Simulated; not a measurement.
# KTaO3: the dielectric function from several functionals, part 2 of 4

How does KTaO3 absorb light if electrons and holes don't interact? Plan: HSE06 for the gap; optics with PBE on 6×6×6; optics with r2SCAN on 6×6×6; optics with PBE and scissors to the HSE06 gap on 6×6×6; optics with PBE with spin-orbit coupling on 4×4×4.

Plane waves, PAW; no local fields, no excitons; no spin-orbit coupling unless a run is so named. The steps go on from the part before.

## (3) Optics, PBE

input.yaml

```yaml
crystal:
  lattice:
    - [3.990130971, 0.0, 0.0]
    - [0.0, 3.990130971, 0.0]
    - [0.0, 0.0, 3.990130971]
  atoms:
    - { symbol: K, position: [0.5, 0.5, 0.5] }
    - { symbol: Ta, position: [0.0, 0.0, 0.0] }
    - { symbol: O, position: [0.5, 0.0, 0.0] }
    - { symbol: O, position: [0.0, 0.5, 0.0] }
    - { symbol: O, position: [0.0, 0.0, 0.5] }
kpoints:
  mp_grid: { grid: [6, 6, 6] }
hamiltonian:
  xc: pbe
scf:
  occupations: { method: fixed }
output:
  optics:
    e_range: [0, 14]
    de: 0.05
    sigma: 0.1
    bands: { spectra_wanted_up_to: 14 }
```

On the command line:

```
dft run input.yaml --threads 4 --pin off --max-ram 5529MiB --backend cpu --events-out ev --progress --plain --runs-dir out
```

The program printed:

```text
Warning: RAYON_NUM_THREADS=4 ignored (pool sized by the plan → 4); use --threads N
Engine: dft, x86_64-unknown-linux-gnu
Pseudopotentials: kind: paw
Pseudopotential: K, paw, valence charge 9, recommended cutoff 420 eV (normal), K.paw
Pseudopotential: Ta, paw, valence charge 13, recommended cutoff 420 eV (normal), Ta.paw
Pseudopotential: O, paw, valence charge 6, recommended cutoff 420 eV (normal), O.paw
Functional definition: PBE
  parameter kappa = 0.804
  parameter beta = 0.06672455060314922
  exchange = pbe_x(kappa = kappa, mu = beta*pi^2/3)
  correlation = pbe_c(beta = beta)
Crystal: 5 atoms, lattice volume = 63.527 Å³
Basis set: ecut = 420 eV, 1237 PW (Γ)
Bands: 25, of which v1, the nominal top of the filled ones, is band 20 counted from 1 (19 counted from 0)
Symmetry: 48 space group operations
Space group: Pm-3m (ITA 221), of the structure as read, at distance tolerance 4.0e-5 Å
k-points: 20 of 216
Non-local potential: K, projectors of the file, l = 0: 3, l = 1: 2, l = 2: 2
Non-local potential: Ta, projectors of the file, l = 0: 3, l = 1: 2, l = 2: 2, l = 3: 1
Non-local potential: O, projectors of the file, l = 0: 2, l = 1: 2, l = 2: 1
PAW form: soft (Blöchl's): semilocal exchange-correlation on the pseudo side does not see the compensation charge
PAW one-centre angular grid: K, 110 points (default); XC on 64 Gauss nodes
PAW one-centre angular grid: Ta, 590 points (default); XC on 64 Gauss nodes
PAW one-centre angular grid: O, 110 points (default); XC on 64 Gauss nodes
Initial density: superposition of atomic densities (neutral atoms: chi_scale 0, normalization atom), corrected by the library's trained network
Initial wavefunctions: pseudopotential atomic-orbital guess
Functional: x = pbe(κ = 0.804, μ = 0.2195149727645171), c = pbe(β = 0.06672455060314922)
SCF iter   1: F=—  HF=-13178.203066 eV  |F-HF|=—  |Δ(HF+E_count)|=         —  Δρ=9.71e-4  dr2=1.88e-4  ethr=1.77e-3  ⟨swp⟩=4.5  Hψ=2113  notcnv=0  defer=49
preconditioner: auto → Resta (q_TF=auto, 2.526 Å⁻¹)  ε∞=4.7  [insulator: Δε(μ)=2.210 eV  Ē_g=13.236 eV  n_scr=18 (ndim 8)  ℏωp=25.5 eV  f_vac=0.012  ε∞_Penn≈4.7]
SCF iter   2: F=—  HF=-13178.203546 eV  |F-HF|=—  |Δ(HF+E_count)|=   4.80e-4  Δρ=5.04e-4  dr2=3.95e-5  ethr=4.71e-7  ⟨swp⟩=2.0  Hψ=1108  notcnv=0  defer=53
SCF iter   3: F=—  HF=-13178.203696 eV  |F-HF|=—  |Δ(HF+E_count)|=   1.50e-4  Δρ=2.47e-4  dr2=9.31e-6  ethr=9.87e-8  ⟨swp⟩=2.0  Hψ=676  notcnv=0  defer=41
SCF iter   4: F=—  HF=-13178.203742 eV  |F-HF|=—  |Δ(HF+E_count)|=   4.58e-5  Δρ=2.22e-5  dr2=2.44e-7  ethr=2.33e-8  ⟨swp⟩=2.0  Hψ=836  notcnv=0  defer=27
SCF iter   5: F=—  HF=-13178.203741 eV  |F-HF|=—  |Δ(HF+E_count)|=   8.67e-7  Δρ=5.59e-6  dr2=2.76e-8  ethr=6.10e-10  ⟨swp⟩=2.2  Hψ=743  notcnv=0  defer=20
SCF iter   6: F=—  HF=-13178.203741 eV  |F-HF|=—  |Δ(HF+E_count)|=   4.28e-9  Δρ=1.29e-6  dr2=9.04e-10  ethr=6.89e-11  ⟨swp⟩=2.0  Hψ=682  notcnv=0  defer=20
SCF iter   7: F=—  HF=-13178.203741 eV  |F-HF|=—  |Δ(HF+E_count)|=  3.64e-10  Δρ=1.73e-7  dr2=1.31e-11  ethr=2.26e-12  ⟨swp⟩=2.0  Hψ=770  notcnv=0  defer=20
SCF iter   8: F=-13178.203741 eV  HF=-13178.203741 eV  |F-HF|=0.00e0  |Δ(HF+E_count)|=  9.09e-12  Δρ=2.89e-8  dr2=3.89e-13  ethr=1.00e-12  ⟨swp⟩=7.8  Hψ=1741  notcnv=0
SCF 1 converged in 8 iterations: F = -13178.203741 eV  dr2 = 3.89e-13
NSCF: frozen V_eff on 20 k-points
Optics k sum: 0 of 20 k-points
[...]
output.optics: what the bands over the 43 summed would add to eps1, eps2 and the energy-loss function is held between a lower and an upper bound (9 Lanczos steps). eps1, eps2 and their loss function (loss_summed_bands) are given on every row as the summed bands alone make them. Along an axis, on a row where the two bounds hold the loss function to about 1 % of the greater of itself and 0.5 % of |1/eps|, its cell (loss_completed) is given, with the completed eps1 and eps2 that it is formed of (a cell that is left empty reads nan in the table and null in the record). The two bounds hold it so along every axis on all 281 rows up to 14.000 eV. The run works to bound the rows up to 14.000 eV and no higher ones: a peak of the loss function over that energy may be left empty with no warning. To have the run work for it, set output.optics.bands.spectra_wanted_up_to to a higher energy. perfect_screening_sum, loss_f_sum_n_eff and, beside carriers, perfect_screening_limit are those of loss_summed_bands: over the bounded function the two sums would run over rows that are not all bounded, and lack what the bands left out lay past the top of the energy grid. Bounded is said of the bands left out alone, which are those that the basis at basis.ecutwfc holds: it says nothing of that cutoff, of the k-point mesh, of what the sum inside its cells errs by (eps2_relative_error), of the factors of all_electron_strengths, nor of how far the SCF is converged. The bands left out are taken at the k-points, and what their mean over the points' cells stands off that by is in neither bound: the run's estimate of it, which the test of a row counts in, is 0.29 % of |eps| at the most among the values given; where the mean stood off by over 0.5 % the points' spread read 0.1 to 3 times that
SCF converged after 8 iterations
Free energy (F): -13178.203741 eV
Harris-Foulkes:  -13178.203741 eV  (|F-HF|=0.00e0)
Internal energy: -13178.203741 eV  (E = F + TS)
E sigma→0 (E₀):  -13178.203741 eV
Fermi energy:    8.770592 eV
--- Per-component energies (eV) ---
  E_band       = -252.639399
  E_kinetic    = 1146.522769
  E_local      = -2224.574762  (includes V_loc(G=0)·N_el)
  E_nonlocal   = 170.546404
  E_hartree    = 778.588424
  E_xc         = -576.177162
  E_vxc        = -652.962261  (∫ρ·V_xc dr)
  E_paw        = -9653.074108  (= ΣΔE_a)
  E_vpaw       = -249.355836  (= ΣTr[D̂ρ^β])
  E_aug_tail   = 0.007434  (compensation charges beyond the density's cutoff)
  E_ewald      = -2820.042741
  E_smearing   = -0.000000  (= −TS)
  E_closure    = 0.000000  (closes the sum)
  Σ components = -13178.203741   (vs F -13178.203741, Δ=0.00e0)
--- Band table (eV; the first three rows and the last of 20) ---
  k-point 0: bands = ["-58.7281", "-25.2483", "-25.2483", "-25.2483", "-18.5373", "-8.7510", "-8.0597", "-8.0597", "-2.0859", "-2.0859", "-2.0859", "6.3657", "6.3657", "6.3657", "7.7218", "7.7218", "7.7218", "8.1591", "8.1591", "8.1591", "10.9887", "10.9887", "10.9887", "15.3957", "15.5731"]
  k-point 1: bands = ["-58.7280", "-25.2709", "-25.2474", "-25.2474", "-18.5304", "-8.6828", "-8.0540", "-7.9046", "-2.0764", "-2.0764", "-2.0504", "5.6952", "6.3343", "6.3343", "7.3282", "7.3282", "7.4906", "7.6011", "8.0473", "8.0473", "11.0267", "11.7765", "11.7765", "15.5863", "15.8145"]
  k-point 2: bands = ["-58.7278", "-25.3154", "-25.2455", "-25.2455", "-18.5166", "-8.6448", "-8.0425", "-7.4392", "-2.0573", "-2.0573", "-1.9784", "4.1385", "6.2706", "6.2706", "6.7138", "6.7138", "6.8588", "7.3763", "7.9655", "7.9655", "11.1053", "13.1376", "13.1376", "15.6051", "16.6969"]
  k-point 19: bands = ["-58.7270", "-25.3286", "-25.3286", "-25.3286", "-18.4802", "-7.1216", "-7.1216", "-7.1216", "-2.3425", "-2.3425", "-2.3425", "3.2787", "3.4141", "3.4141", "4.8851", "4.8851", "4.8851", "8.7706", "8.7706", "8.7706", "15.2684", "15.2684", "15.2684", "17.6794", "17.6794"]
```

Run time: 10 s. Hardware: 4 threads of Intel Xeon Platinum 8488C (Sapphire Rapids), shared host; peak memory 0.79 GiB.

optics.tsv begins:

```
# eps_inf(xx yy zz) = 5.463280 5.463280 5.463280
# eps_inf_bands = all
# eps_inf_summed_bands(xx yy zz) = 5.342023 5.342023 5.342023
# eps_inf_completed(xx yy zz) = 5.463280 5.463280 5.463280
# eps2_relative_error = 0.0022
# eps_inf_relative_error = 0.0041
# f_sum_n_eff(xx yy zz) = 25.591647 25.591647 25.591647 of n_electrons = 40.000000
# n_bands = 43
# n_bands_set_by = photon_energy
# valid_up_to_ev = 23.412317
# least_direct_gap_ev = 2.829631e0 at k(fractional) = 0.000000 0.000000 0.000000, k_point = 0, channel = 0, bands = 19 20 (counted from 0)
```

The dielectric function from optics.tsv (isotropic), one row in 8 (narrow peaks fall between the rows):

```
E (eV)  ε₂ xx  ε₁ xx
  2.60   0.00   7.14
  3.00   1.22   9.15
  3.40   4.52   8.05
  3.80   4.85   6.38
  4.20   4.93   5.53
  4.60   5.19   5.00
  5.00   5.48   3.94
  5.40   5.46   3.22
  5.80   5.81   2.49
  6.20   6.21  -1.60
  6.60   1.10  -0.80
  7.00   0.25   1.48
  7.40   0.46   3.40
  7.80   2.27   3.69
  8.20   2.40   3.53
  8.60   2.74   3.83
  9.00   3.76   4.40
  9.40   5.78   2.53
  9.80   5.27   1.35
 10.20   4.33   0.05
 10.60   2.94  -0.38
 11.00   2.61   0.35
 11.40   2.22   0.37
 11.80   2.11   0.75
 12.20   2.43   0.75
 12.60   1.97   0.69
 13.00   2.19   0.90
 13.40   2.46   0.26
 13.80   2.11   0.21
```

Tallest peaks of ε₂: 5.5 at 4.90 eV, 7.1 at 6.10 eV, 5.9 at 9.35 eV.

## (4) Optics, r2SCAN

input.yaml: that of step 3 with these lines changed.

```diff
@@ -14,3 +14,3 @@
 hamiltonian:
-  xc: pbe
+  xc: r2scan
 scf:
```

On the command line:

```
dft run input.yaml --threads 4 --pin off --max-ram 5529MiB --backend cpu --events-out ev --progress --plain --runs-dir out
```

The program printed:

```text
Warning: RAYON_NUM_THREADS=4 ignored (pool sized by the plan → 4); use --threads N
Engine: dft, x86_64-unknown-linux-gnu
Pseudopotentials: kind: paw
Pseudopotential: K, paw, valence charge 9, recommended cutoff 500 eV (meta_gga), K.paw
Pseudopotential: Ta, paw, valence charge 13, recommended cutoff 500 eV (meta_gga), Ta.paw
Pseudopotential: O, paw, valence charge 6, recommended cutoff 500 eV (meta_gga), O.paw
Functional definition: r2SCAN
  parameter k0 = 0.174
  parameter k1 = 0.065
  parameter a1 = 4.9479
  exchange = r2scan_x(k0 = k0, k1 = k1, a1 = a1)
  correlation = r2scan_c
Crystal: 5 atoms, lattice volume = 63.527 Å³
Basis set: ecut = 500 eV, 1575 PW (Γ), exchange–correlation on 120×120×120 points (64 copies of the dense FFT grid, shifted against one another)
Bands: 25, of which v1, the nominal top of the filled ones, is band 20 counted from 1 (19 counted from 0)
Symmetry: 48 space group operations
Space group: Pm-3m (ITA 221), of the structure as read, at distance tolerance 4.0e-5 Å
k-points: 20 of 216
Non-local potential: K, projectors of the file, l = 0: 3, l = 1: 2, l = 2: 2
Non-local potential: Ta, projectors of the file, l = 0: 3, l = 1: 2, l = 2: 2, l = 3: 1
Non-local potential: O, projectors of the file, l = 0: 2, l = 1: 2, l = 2: 1
PAW form: soft (Blöchl's): semilocal exchange-correlation on the pseudo side does not see the compensation charge
PAW frozen core: K, regenerated for the run's functional (the file was generated under x = pbe(κ = 0.804, μ = 0.2195149727645171), c = pbe(β = 0.06672455060314922))
PAW frozen core: Ta, regenerated for the run's functional (the file was generated under x = pbe(κ = 0.804, μ = 0.2195149727645171), c = pbe(β = 0.06672455060314922))
PAW frozen core: O, regenerated for the run's functional (the file was generated under x = pbe(κ = 0.804, μ = 0.2195149727645171), c = pbe(β = 0.06672455060314922))
PAW one-centre angular grid: K, 302 points (default); XC on 160 Gauss nodes
PAW one-centre angular grid: Ta, 590 points (default); XC on 160 Gauss nodes
PAW one-centre angular grid: O, 302 points (default); XC on 160 Gauss nodes
Initial density: superposition of atomic densities (neutral atoms: chi_scale 0, normalization atom), corrected by the library's trained network
Initial wavefunctions: pseudopotential atomic-orbital guess
Functional: x = r2scan, c = r2scan; τ floored in thin density (d = 2e-4 eV/Å³)
SCF iter   1: F=—  HF=-13199.317840 eV  |F-HF|=—  |Δ(HF+E_count)|=         —  Δρ=1.01e-2  dr2=7.58e-2  dr2_τ=2.48e-1  ethr=1.77e-3  ⟨swp⟩=4.7  Hψ=2130  notcnv=0  defer=49
preconditioner: auto → Resta (q_TF=auto, 2.526 Å⁻¹)  ε∞=4.2  [insulator: Δε(μ)=2.850 eV  Ē_g=14.157 eV  n_scr=18 (ndim 8)  ℏωp=25.5 eV  f_vac=0.013  ε∞_Penn≈4.2]
SCF iter   2: F=—  HF=-13199.385696 eV  |F-HF|=—  |Δ(HF+E_count)|=   6.79e-2  Δρ=5.16e-3  dr2=6.95e-3  dr2_τ=3.66e-3  ethr=1.89e-4  ⟨swp⟩=2.5  Hψ=1025  notcnv=0  defer=50
SCF iter   3: F=—  HF=-13199.385908 eV  |F-HF|=—  |Δ(HF+E_count)|=   2.12e-4  Δρ=2.11e-3  dr2=1.71e-3  dr2_τ=1.86e-4  ethr=1.74e-5  ⟨swp⟩=2.0  Hψ=527  notcnv=0  defer=53
SCF iter   4: F=—  HF=-13199.385863 eV  |F-HF|=—  |Δ(HF+E_count)|=   4.52e-5  Δρ=2.74e-4  dr2=2.72e-5  dr2_τ=5.30e-6  ethr=4.27e-6  ⟨swp⟩=2.1  Hψ=721  notcnv=0  defer=53
SCF iter   5: F=—  HF=-13199.385880 eV  |F-HF|=—  |Δ(HF+E_count)|=   1.72e-5  Δρ=7.81e-5  dr2=4.72e-6  dr2_τ=2.68e-7  ethr=6.79e-8  ⟨swp⟩=2.1  Hψ=856  notcnv=0  defer=21
SCF iter   6: F=—  HF=-13199.385876 eV  |F-HF|=—  |Δ(HF+E_count)|=   3.97e-6  Δρ=2.05e-5  dr2=2.57e-7  dr2_τ=3.31e-8  ethr=1.18e-8  ⟨swp⟩=2.0  Hψ=757  notcnv=0  defer=20
SCF iter   7: F=—  HF=-13199.385879 eV  |F-HF|=—  |Δ(HF+E_count)|=   2.87e-6  Δρ=7.55e-6  dr2=3.90e-8  dr2_τ=1.18e-9  ethr=6.42e-10  ⟨swp⟩=2.4  Hψ=646  notcnv=0  defer=20
SCF iter   8: F=—  HF=-13199.385879 eV  |F-HF|=—  |Δ(HF+E_count)|=   2.39e-9  Δρ=9.56e-7  dr2=6.98e-10  dr2_τ=1.52e-11  ethr=9.75e-11  ⟨swp⟩=2.1  Hψ=661  notcnv=0  defer=20
SCF iter   9: F=-13199.385879 eV  HF=-13199.385879 eV  |F-HF|=1.27e-11  |Δ(HF+E_count)|=  2.73e-11  Δρ=7.25e-8  dr2=3.01e-12  dr2_τ=4.57e-13  ethr=1.00e-12  ⟨swp⟩=8.0  Hψ=2403  notcnv=0
SCF 1 converged in 9 iterations: F = -13199.385879 eV  dr2 = 3.01e-12
NSCF: frozen V_eff on 20 k-points
Optics k sum: 0 of 20 k-points
[...]
output.optics: what the bands over the 43 summed would add to eps1, eps2 and the energy-loss function is held between a lower and an upper bound (10 Lanczos steps). eps1, eps2 and their loss function (loss_summed_bands) are given on every row as the summed bands alone make them. Along an axis, on a row where the two bounds hold the loss function to about 1 % of the greater of itself and 0.5 % of |1/eps|, its cell (loss_completed) is given, with the completed eps1 and eps2 that it is formed of (a cell that is left empty reads nan in the table and null in the record). The two bounds hold it so along every axis on all 281 rows up to 14.000 eV. The run works to bound the rows up to 14.000 eV and no higher ones: a peak of the loss function over that energy may be left empty with no warning. To have the run work for it, set output.optics.bands.spectra_wanted_up_to to a higher energy. perfect_screening_sum, loss_f_sum_n_eff and, beside carriers, perfect_screening_limit are those of loss_summed_bands: over the bounded function the two sums would run over rows that are not all bounded, and lack what the bands left out lay past the top of the energy grid. Bounded is said of the bands left out alone, which are those that the basis at basis.ecutwfc holds: it says nothing of that cutoff, of the k-point mesh, of what the sum inside its cells errs by (eps2_relative_error), of the factors of all_electron_strengths, nor of how far the SCF is converged. The bands left out are taken at the k-points, and what their mean over the points' cells stands off that by is in neither bound: the run's estimate of it, which the test of a row counts in, is 0.28 % of |eps| at the most among the values given; where the mean stood off by over 0.5 % the points' spread read 0.1 to 3 times that
SCF converged after 9 iterations
Free energy (F): -13199.385879 eV
Harris-Foulkes:  -13199.385879 eV  (|F-HF|=1.27e-11)
Internal energy: -13199.385879 eV  (E = F + TS)
E sigma→0 (E₀):  -13199.385879 eV
Fermi energy:    8.380346 eV
--- Per-component energies (eV) ---
  E_band       = -289.448234
  E_kinetic    = 1149.445197
  E_local      = -2224.245565  (includes V_loc(G=0)·N_el)
  E_nonlocal   = 168.535120
  E_hartree    = 778.754929
  E_xc         = -559.900834
  E_vxc        = -726.489233  (∫ρ·V_xc dr)
  E_paw        = -9690.886806  (= ΣΔE_a)
  E_vpaw       = -256.489624  (= ΣTr[D̂ρ^β])
  E_aug_tail   = 0.003109  (compensation charges beyond the density's cutoff)
  E_vtau       = 42.282884  (kinetic-family band-sum trace: ∫τ·v_τ [+ j·A + Jᵃ·Aᵃ] dr)
  E_ewald      = -2820.042741
  E_core_change = -1.048288  (= ΣΔE_core)
  E_smearing   = -0.000000  (= −TS)
  E_closure    = -0.000000  (closes the sum)
  Σ components = -13199.385879   (vs F -13199.385879, Δ=0.00e0)
--- Band table (eV; the first three rows and the last of 20) ---
  k-point 0: bands = ["-60.9572", "-26.7622", "-26.7622", "-26.7622", "-19.9770", "-10.1370", "-9.4791", "-9.4791", "-2.7630", "-2.7630", "-2.7630", "5.8986", "5.8986", "5.8986", "7.2964", "7.2964", "7.2964", "7.7410", "7.7410", "7.7410", "11.0057", "11.0057", "11.0057", "15.5393", "15.5393"]
  k-point 1: bands = ["-60.9571", "-26.7874", "-26.7613", "-26.7613", "-19.9702", "-10.0681", "-9.4738", "-9.3181", "-2.7530", "-2.7530", "-2.7299", "5.2108", "5.8738", "5.8738", "6.9230", "6.9230", "7.0770", "7.1778", "7.6278", "7.6278", "11.0424", "11.7756", "11.7756", "15.5493", "16.1262"]
  k-point 2: bands = ["-60.9568", "-26.8370", "-26.7595", "-26.7595", "-19.9565", "-10.0311", "-9.4630", "-8.8418", "-2.7330", "-2.7330", "-2.6626", "3.6212", "5.8344", "5.8344", "6.2987", "6.2987", "6.4494", "6.9549", "7.5407", "7.5407", "11.1181", "13.1403", "13.1403", "15.5649", "17.0076"]
  k-point 19: bands = ["-60.9558", "-26.8525", "-26.8525", "-26.8525", "-19.9208", "-8.5254", "-8.5254", "-8.5254", "-3.0164", "-3.0164", "-3.0164", "2.8327", "2.8481", "2.8481", "4.4497", "4.4497", "4.4497", "8.3803", "8.3803", "8.3803", "15.3006", "15.3006", "15.3006", "18.0467", "18.0467"]
```

Run time: 14 s. Hardware: 4 threads of Intel Xeon Platinum 8488C (Sapphire Rapids), shared host; peak memory 0.91 GiB.

optics.tsv begins:

```
# eps_inf(xx yy zz) = 4.900049 4.900049 4.900049
# eps_inf_bands = all
# eps_inf_summed_bands(xx yy zz) = 4.780355 4.780355 4.780355
# eps_inf_completed(xx yy zz) = 4.900049 4.900049 4.900049
# eps2_relative_error = 0.0023
# eps_inf_relative_error = 0.0041
# f_sum_n_eff(xx yy zz) = 26.511843 26.511843 26.511843 of n_electrons = 40.000000
# n_bands = 43
# n_bands_set_by = photon_energy
# valid_up_to_ev = 24.644730
# least_direct_gap_ev = 3.264668e0 at k(fractional) = 0.000000 0.000000 0.000000, k_point = 0, channel = 0, bands = 19 20 (counted from 0)
```

The dielectric function from optics.tsv (isotropic), one row in 5 (narrow peaks fall between the rows):

```csv
E (eV),ε₂ xx,ε₁ xx
3.05,0.00,6.57
3.30,0.31,7.69
3.55,1.91,8.64
3.80,3.87,7.70
4.05,4.27,6.54
4.30,4.39,5.83
4.55,4.46,5.34
4.80,4.54,4.95
5.05,4.71,4.68
5.30,5.03,4.14
5.55,5.02,3.58
5.80,5.04,3.18
6.05,5.16,2.78
6.30,5.59,2.29
6.55,6.58,-0.10
6.80,2.96,-1.85
7.05,0.95,-0.52
7.30,0.35,0.86
7.55,0.20,1.90
7.80,0.32,3.07
8.05,1.54,3.79
8.30,2.00,3.28
8.55,2.05,3.25
8.80,2.16,3.37
9.05,2.35,3.57
9.30,2.68,3.83
9.55,3.35,4.24
9.80,5.03,3.73
10.05,4.89,2.17
10.30,4.63,1.69
10.55,4.57,1.14
10.80,4.32,0.35
11.05,3.85,0.17
11.30,2.83,-0.30
11.55,2.44,0.21
11.80,2.48,0.16
12.05,2.07,0.32
12.30,1.98,0.44
12.55,1.91,0.81
12.80,1.99,0.89
13.05,2.20,0.64
13.30,1.85,0.62
13.55,1.88,0.89
13.80,2.06,0.91
```

Tallest peaks of ε₂: 5.0 at 5.35 eV, 6.6 at 6.50 eV, 5.2 at 9.90 eV.

(Continued in part 3 of 4.)
